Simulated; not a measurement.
# Hg: a listed cell, distorted in several ways

Aim: see how energy, forces, stress and gap of Hg answer to moves of single atoms, random distortions, further strains and shifts, swapped elements, distortions that keep the symmetry, other functionals. Nothing is relaxed unless a step says so.

Computed with an electronic-structure code (DFT PBE, scalar-relativistic, plane waves, PAW, unless a step's input says otherwise).

### 1 The structure to begin with

The structure is monoclinic, space group P2_1/m (No. 11). The conventional cell has a = 3.413 Å, b = 5.499 Å, c = 3.469 Å, α = 90.00°, β = 119.34°, γ = 90.00°. Around Hg (site symmetry m) lie 12 Hg at 3.31 to 3.48 Å.

Structure file:

```cif
data_structure
_symmetry_space_group_name_H-M 'P 1'
_symmetry_Int_Tables_number 1
_cell_length_a 3.4133
_cell_length_b 5.4991
_cell_length_c 3.4691
_cell_angle_alpha 90.000
_cell_angle_beta 119.340
_cell_angle_gamma 90.000
_cell_volume 56.76
loop_
_atom_site_label
_atom_site_type_symbol
_atom_site_fract_x
_atom_site_fract_y
_atom_site_fract_z
_atom_site_occupancy
Hg1 Hg 0.65156 0.25000 0.80423 1
Hg2 Hg 0.34844 0.75000 0.19577 1
```

The structure comes from the Materials Project (structure only).

### 2 Functional and cell changed: r2SCAN

Against the listed cell: strain xx, yy, zz, yz, xz, xy = -3.0, -3.0, -3.0, +0.0, +0.0, +0.0 %.

input.yaml reads:

```yaml
crystal:
  lattice:
    - [3.3108698031, 0.0, 0.0]
    - [0.0, 5.3340983345, 0.0]
    - [-1.6488421533, 0.0, 2.9333716503]
  atoms:
    - { symbol: Hg, position: [0.65155969, 0.25, 0.80422816] }
    - { symbol: Hg, position: [0.34844031, 0.75, 0.19577184] }
basis:
  ecutwfc: 500
kpoints:
  mp_grid: { grid: [12, 8, 12] }
hamiltonian:
  xc: r2scan
scf:
  occupations: { method: gaussian, width: 0.05 }
output:
  forces: true
  stress: true
  eigenvalues: true
```

The run is started by

```sh
$ dft run input.yaml --threads 1 --pin off --max-ram 1331MiB --backend cpu --events-out ev --progress --plain --runs-dir out
```

What it wrote (excerpt; [...] marks lines left out):

```text
Warning: RAYON_NUM_THREADS=1 ignored (pool sized by the plan → 1); use --threads N
[...]
Pseudopotentials: kind: paw
Pseudopotential: Hg, paw, valence charge 20, recommended cutoff 500 eV (meta_gga), Hg.paw
Functional definition: r2SCAN
[...]
Crystal: 2 atoms, lattice volume = 51.805 Å³
Basis set: ecut = 500 eV, 1321 PW (Γ), exchange–correlation on 100×160×100 points (64 copies of the dense FFT grid, shifted against one another)
Bands: 24, of which v1, the nominal top of the filled ones, is band 20 counted from 1 (19 counted from 0)
Symmetry: 4 space group operations
Space group: P21/m (ITA 11), of the structure as read, at distance tolerance 3.7e-5 Å
k-points: 370 of 1152
[...]
SCF iter   1: F=—  HF=-27655.643556 eV  |F-HF|=—  |Δ(HF+E_count)|=         —  Δρ=8.74e-3  dr2=5.25e-2  dr2_τ=2.14e-3  ethr=1.77e-3  ⟨swp⟩=5.8  Hψ=34849  notcnv=0
[...]
SCF iter   7: F=-27655.632454 eV  HF=-27655.632454 eV  |F-HF|=5.58e-9  |Δ(HF+E_count)|=   5.62e-8  Δρ=4.48e-6  dr2=1.30e-8  dr2_τ=9.91e-10  ethr=2.50e-10  ⟨swp⟩=4.4  Hψ=31356  notcnv=0
[...]
SCF converged after 7 iterations
Free energy (F): -27655.632454 eV
[...]
E sigma→0 (E₀):  -27655.632332 eV
Entropy (-TS):   -0.000244 eV (-0.122 meV/atom)
Fermi energy:    12.692268 eV
[...]
--- Forces (eV/Å), atoms counted from 1 ---
  atom   1  Hg     0.00130895     0.00000000     0.00463313
  atom   2  Hg    -0.00130895     0.00000000    -0.00463313
[...]
--- Stress (GPa, compression-positive) ---
        1.140544       0.000000      -0.018212
        0.000000       1.318696       0.000000
       -0.018212       0.000000       1.650399
  P = ⅓ Tr σ = 1.3699 GPa (13.699 kbar)
--- Band table (eV; the first three rows and the last of 370) ---
  k-point 0: bands = ["-103.9942", "-103.9933", "-51.8417", "-51.8196", "-51.8151", "-51.8134", "-51.8128", "-51.8120", "4.4694", "5.1221", "5.8354", "5.8465", "5.9879", "6.0355", "6.0591", "6.0676", "6.2755", "6.6761", "6.8617", "11.3483", "12.0121", "24.0796", "25.2918", "26.0665"]
[...]
```

It took 71 s on 1 thread of an x86-64 CPU, shared host; peak memory 0.77 GiB.

### 3 A random distortion, cell strained

Against the listed cell: strain xx, yy, zz, yz, xz, xy = +3.8, +2.0, +3.2, -0.9, -0.8, -0.4 %; atoms moved by 0.25 Å root mean square, at most 0.25 Å.

input.yaml reads:

```yaml
crystal:
  lattice:
    - [3.5413701565, -0.0127998864, -0.0260435021]
    - [-0.0206217268, 5.6078448836, -0.0501520395]
    - [-1.7867074264, -0.0212055705, 3.1339280572]
  atoms:
    - { symbol: Hg, position: [0.56927505, 0.2589868808, 0.7676589124] }
    - { symbol: Hg, position: [0.43072495, 0.7410131192, 0.2323410876] }
basis:
  ecutwfc: 420
kpoints:
  mp_grid: { grid: [12, 8, 12] }
hamiltonian:
  xc: pbe
scf:
  occupations: { method: gaussian, width: 0.05 }
output:
  forces: true
  stress: true
  eigenvalues: true
```

The run is started by

```sh
$ dft run input.yaml --threads 1 --pin off --max-ram 1331MiB --backend cpu --events-out ev --progress --plain --runs-dir out
```

What it wrote (excerpt; [...] marks lines left out):

```text
Warning: RAYON_NUM_THREADS=1 ignored (pool sized by the plan → 1); use --threads N
[...]
[... 1 set-up line as earlier in the session ...]
Pseudopotential: Hg, paw, valence charge 20, recommended cutoff 420 eV (normal), Hg.paw
Functional definition: PBE
[...]
Crystal: 2 atoms, lattice volume = 61.971 Å³
Basis set: ecut = 420 eV, 1191 PW (Γ), exchange–correlation on 48×80×50 points (8 copies of the dense FFT grid, shifted against one another)
Bands: 24, of which v1, the nominal top of the filled ones, is band 20 counted from 1 (19 counted from 0)
Symmetry: 2 space group operations
Space group: P-1 (ITA 2), of the structure as read, at distance tolerance 4.0e-5 Å
k-points: 580 of 1152
[...]
SCF iter   1: F=—  HF=-27626.898487 eV  |F-HF|=—  |Δ(HF+E_count)|=         —  Δρ=1.81e-3  dr2=2.55e-3  ethr=1.77e-3  ⟨swp⟩=5.9  Hψ=53863  notcnv=0
[...]
SCF iter   6: F=-27626.899404 eV  HF=-27626.899404 eV  |F-HF|=3.31e-8  |Δ(HF+E_count)|=   9.92e-7  Δρ=8.79e-6  dr2=9.57e-8  ethr=2.50e-10  ⟨swp⟩=3.1  Hψ=54284  notcnv=0
[...]
SCF converged after 6 iterations
Free energy (F): -27626.899404 eV
[...]
E sigma→0 (E₀):  -27626.899275 eV
Entropy (-TS):   -0.000257 eV (-0.129 meV/atom)
Fermi energy:    9.944019 eV
[...]
--- Forces (eV/Å), atoms counted from 1 ---
  atom   1  Hg     0.02569936    -0.10804732     0.03846406
  atom   2  Hg    -0.02569936     0.10804732    -0.03846406
[...]
--- Stress (GPa, compression-positive) ---
       -0.250919      -0.038842      -0.242263
       -0.038842       0.252225      -0.080351
       -0.242263      -0.080351       0.036708
  P = ⅓ Tr σ = 0.0127 GPa (0.127 kbar)
--- Band table (eV; the first three rows and the last of 580) ---
  k-point 0: bands = ["-104.0948", "-104.0944", "-52.5530", "-52.5429", "-52.5379", "-52.5375", "-52.5374", "-52.5370", "2.9897", "3.3410", "3.6724", "3.7503", "3.7803", "3.9673", "3.9763", "4.0664", "4.1877", "4.2814", "4.6406", "8.4662", "9.7328", "19.1774", "20.6204", "20.6731"]
[...]
```

Run time: 54 s. Hardware: 1 thread of an x86-64 CPU, shared host; peak memory 0.82 GiB.

Sizes of the forces (eV/Å): Hg1 0.12, Hg2 0.12.

### 4 One element swapped, cell strained: Hg → Cd, first probe

Against the listed cell: Cd takes all sites of Hg, and lengths are scaled by 1.055 as a first guess of the size; strain xx, yy, zz, yz, xz, xy = +0.8, +0.8, +0.8, +0.0, +0.0, +0.0 %.

input.yaml reads:

```yaml
crystal:
  lattice:
    - [3.6288909697, 0.0, 0.0]
    - [0.0, 5.8464580092, 0.0]
    - [-1.807219479, 0.0, 3.2151327372]
  atoms:
    - { symbol: Cd, position: [0.65155969, 0.25, 0.80422816] }
    - { symbol: Cd, position: [0.34844031, 0.75, 0.19577184] }
basis:
  ecutwfc: 420
kpoints:
  mp_grid: { grid: [6, 4, 6] }
hamiltonian:
  xc: pbe
scf:
  occupations: { method: gaussian, width: 0.1 }
output:
  forces: true
  stress: true
  eigenvalues: true
```

The run is started by

```sh
$ dft run input.yaml --threads 1 --pin off --max-ram 1331MiB --backend cpu --events-out ev --progress --plain --runs-dir out
```

What it wrote (excerpt; [...] marks lines left out):

```text
Warning: RAYON_NUM_THREADS=1 ignored (pool sized by the plan → 1); use --threads N
[...]
[... 1 set-up line as earlier in the session ...]
Pseudopotential: Cd, paw, valence charge 20, recommended cutoff 420 eV (normal), Cd.paw
[... 1 set-up line as earlier in the session ...]
[...]
Crystal: 2 atoms, lattice volume = 68.213 Å³
Basis set: ecut = 420 eV, 1351 PW (Γ), exchange–correlation on 50×80×50 points (8 copies of the dense FFT grid, shifted against one another)
Bands: 24, of which v1, the nominal top of the filled ones, is band 20 counted from 1 (19 counted from 0)
[... 1 set-up line as earlier in the session ...]
Space group: P21/m (ITA 11), of the structure as read, at distance tolerance 4.1e-5 Å
k-points: 60 of 144
[...]
SCF iter   1: F=—  HF=-16508.327928 eV  |F-HF|=—  |Δ(HF+E_count)|=         —  Δρ=1.42e-3  dr2=2.13e-3  ethr=1.77e-3  ⟨swp⟩=5.0  Hψ=5406  notcnv=0
[...]
SCF iter   6: F=-16508.328368 eV  HF=-16508.328368 eV  |F-HF|=1.76e-8  |Δ(HF+E_count)|=   3.11e-7  Δρ=7.10e-6  dr2=3.56e-8  ethr=2.50e-10  ⟨swp⟩=2.8  Hψ=5123  notcnv=0
[...]
SCF converged after 6 iterations
Free energy (F): -16508.328368 eV
[...]
E sigma→0 (E₀):  -16508.324320 eV
Entropy (-TS):   -0.008094 eV (-4.047 meV/atom)
Fermi energy:    7.559397 eV
[...]
--- Forces (eV/Å), atoms counted from 1 ---
  atom   1  Cd     0.00152171     0.00000000    -0.02664676
  atom   2  Cd    -0.00152171    -0.00000000     0.02664676
[...]
--- Stress (GPa, compression-positive) ---
       -4.029505       0.000000       0.044180
        0.000000      -2.999950       0.000000
        0.044180       0.000000      -3.079422
  P = ⅓ Tr σ = -3.3696 GPa (-33.696 kbar)
--- Band table (eV; the first three rows and the last of 60) ---
  k-point 0: bands = ["-94.6107", "-94.6105", "-55.6681", "-55.6677", "-55.6676", "-55.6666", "-55.6647", "-55.6602", "-0.6774", "-0.5786", "-0.5704", "-0.5283", "-0.5161", "-0.5091", "-0.5058", "-0.4396", "-0.3143", "-0.2561", "1.6876", "6.2464", "6.9937", "16.0218", "16.7674", "17.8145"]
[...]
```

It took 6.3 s on 1 thread of an x86-64 CPU, shared host; peak memory 0.38 GiB.

### 5 Substitution of an element, cell strained: Hg → Cd

input.yaml, as its differences from that of step 4:

```diff
@@ -11,3 +11,3 @@
 kpoints:
-  mp_grid: { grid: [6, 4, 6] }
+  mp_grid: { grid: [14, 8, 14] }
 hamiltonian:
```

The run is started by

```sh
$ dft run input.yaml --threads 1 --pin off --max-ram 1331MiB --backend cpu --events-out ev --progress --plain --runs-dir out
```

What it wrote (excerpt; [...] marks lines left out):

```text
Warning: RAYON_NUM_THREADS=1 ignored (pool sized by the plan → 1); use --threads N
[...]
[... 3 set-up lines as earlier in the session ...]
[...]
Crystal: 2 atoms, lattice volume = 68.213 Å³
Basis set: ecut = 420 eV, 1351 PW (Γ), exchange–correlation on 50×80×50 points (8 copies of the dense FFT grid, shifted against one another)
Bands: 24, of which v1, the nominal top of the filled ones, is band 20 counted from 1 (19 counted from 0)
[... 2 set-up lines as earlier in the session ...]
k-points: 500 of 1568
[...]
SCF iter   1: F=—  HF=-16508.371845 eV  |F-HF|=—  |Δ(HF+E_count)|=         —  Δρ=1.15e-3  dr2=1.35e-3  ethr=1.77e-3  ⟨swp⟩=5.2  Hψ=45258  notcnv=0
[...]
SCF iter   6: F=-16508.372383 eV  HF=-16508.372383 eV  |F-HF|=3.34e-9  |Δ(HF+E_count)|=   4.38e-8  Δρ=2.62e-6  dr2=3.32e-9  ethr=2.50e-10  ⟨swp⟩=5.1  Hψ=47296  notcnv=0
[...]
SCF converged after 6 iterations
Free energy (F): -16508.372383 eV
[...]
E sigma→0 (E₀):  -16508.370649 eV
Entropy (-TS):   -0.003468 eV (-1.734 meV/atom)
Fermi energy:    7.640649 eV
[...]
--- Forces (eV/Å), atoms counted from 1 ---
  atom   1  Cd    -0.00027837     0.00000000    -0.00582395
  atom   2  Cd     0.00027837    -0.00000000     0.00582395
[...]
--- Stress (GPa, compression-positive) ---
       -3.612594       0.000000       0.002440
        0.000000      -3.866110       0.000000
        0.002440       0.000000      -3.644195
  P = ⅓ Tr σ = -3.7076 GPa (-37.076 kbar)
--- Band table (eV; the first three rows and the last of 500) ---
  k-point 0: bands = ["-94.6231", "-94.6229", "-55.6807", "-55.6791", "-55.6780", "-55.6779", "-55.6774", "-55.6762", "-0.6906", "-0.5903", "-0.5782", "-0.5363", "-0.5299", "-0.5180", "-0.5154", "-0.4517", "-0.3266", "-0.2700", "1.6834", "6.2414", "6.9879", "16.0178", "16.7655", "17.8119"]
[...]
```

Run time: 52 s. Hardware: 1 thread of an x86-64 CPU, shared host; peak memory 0.79 GiB.

[end of part 1 of 2]
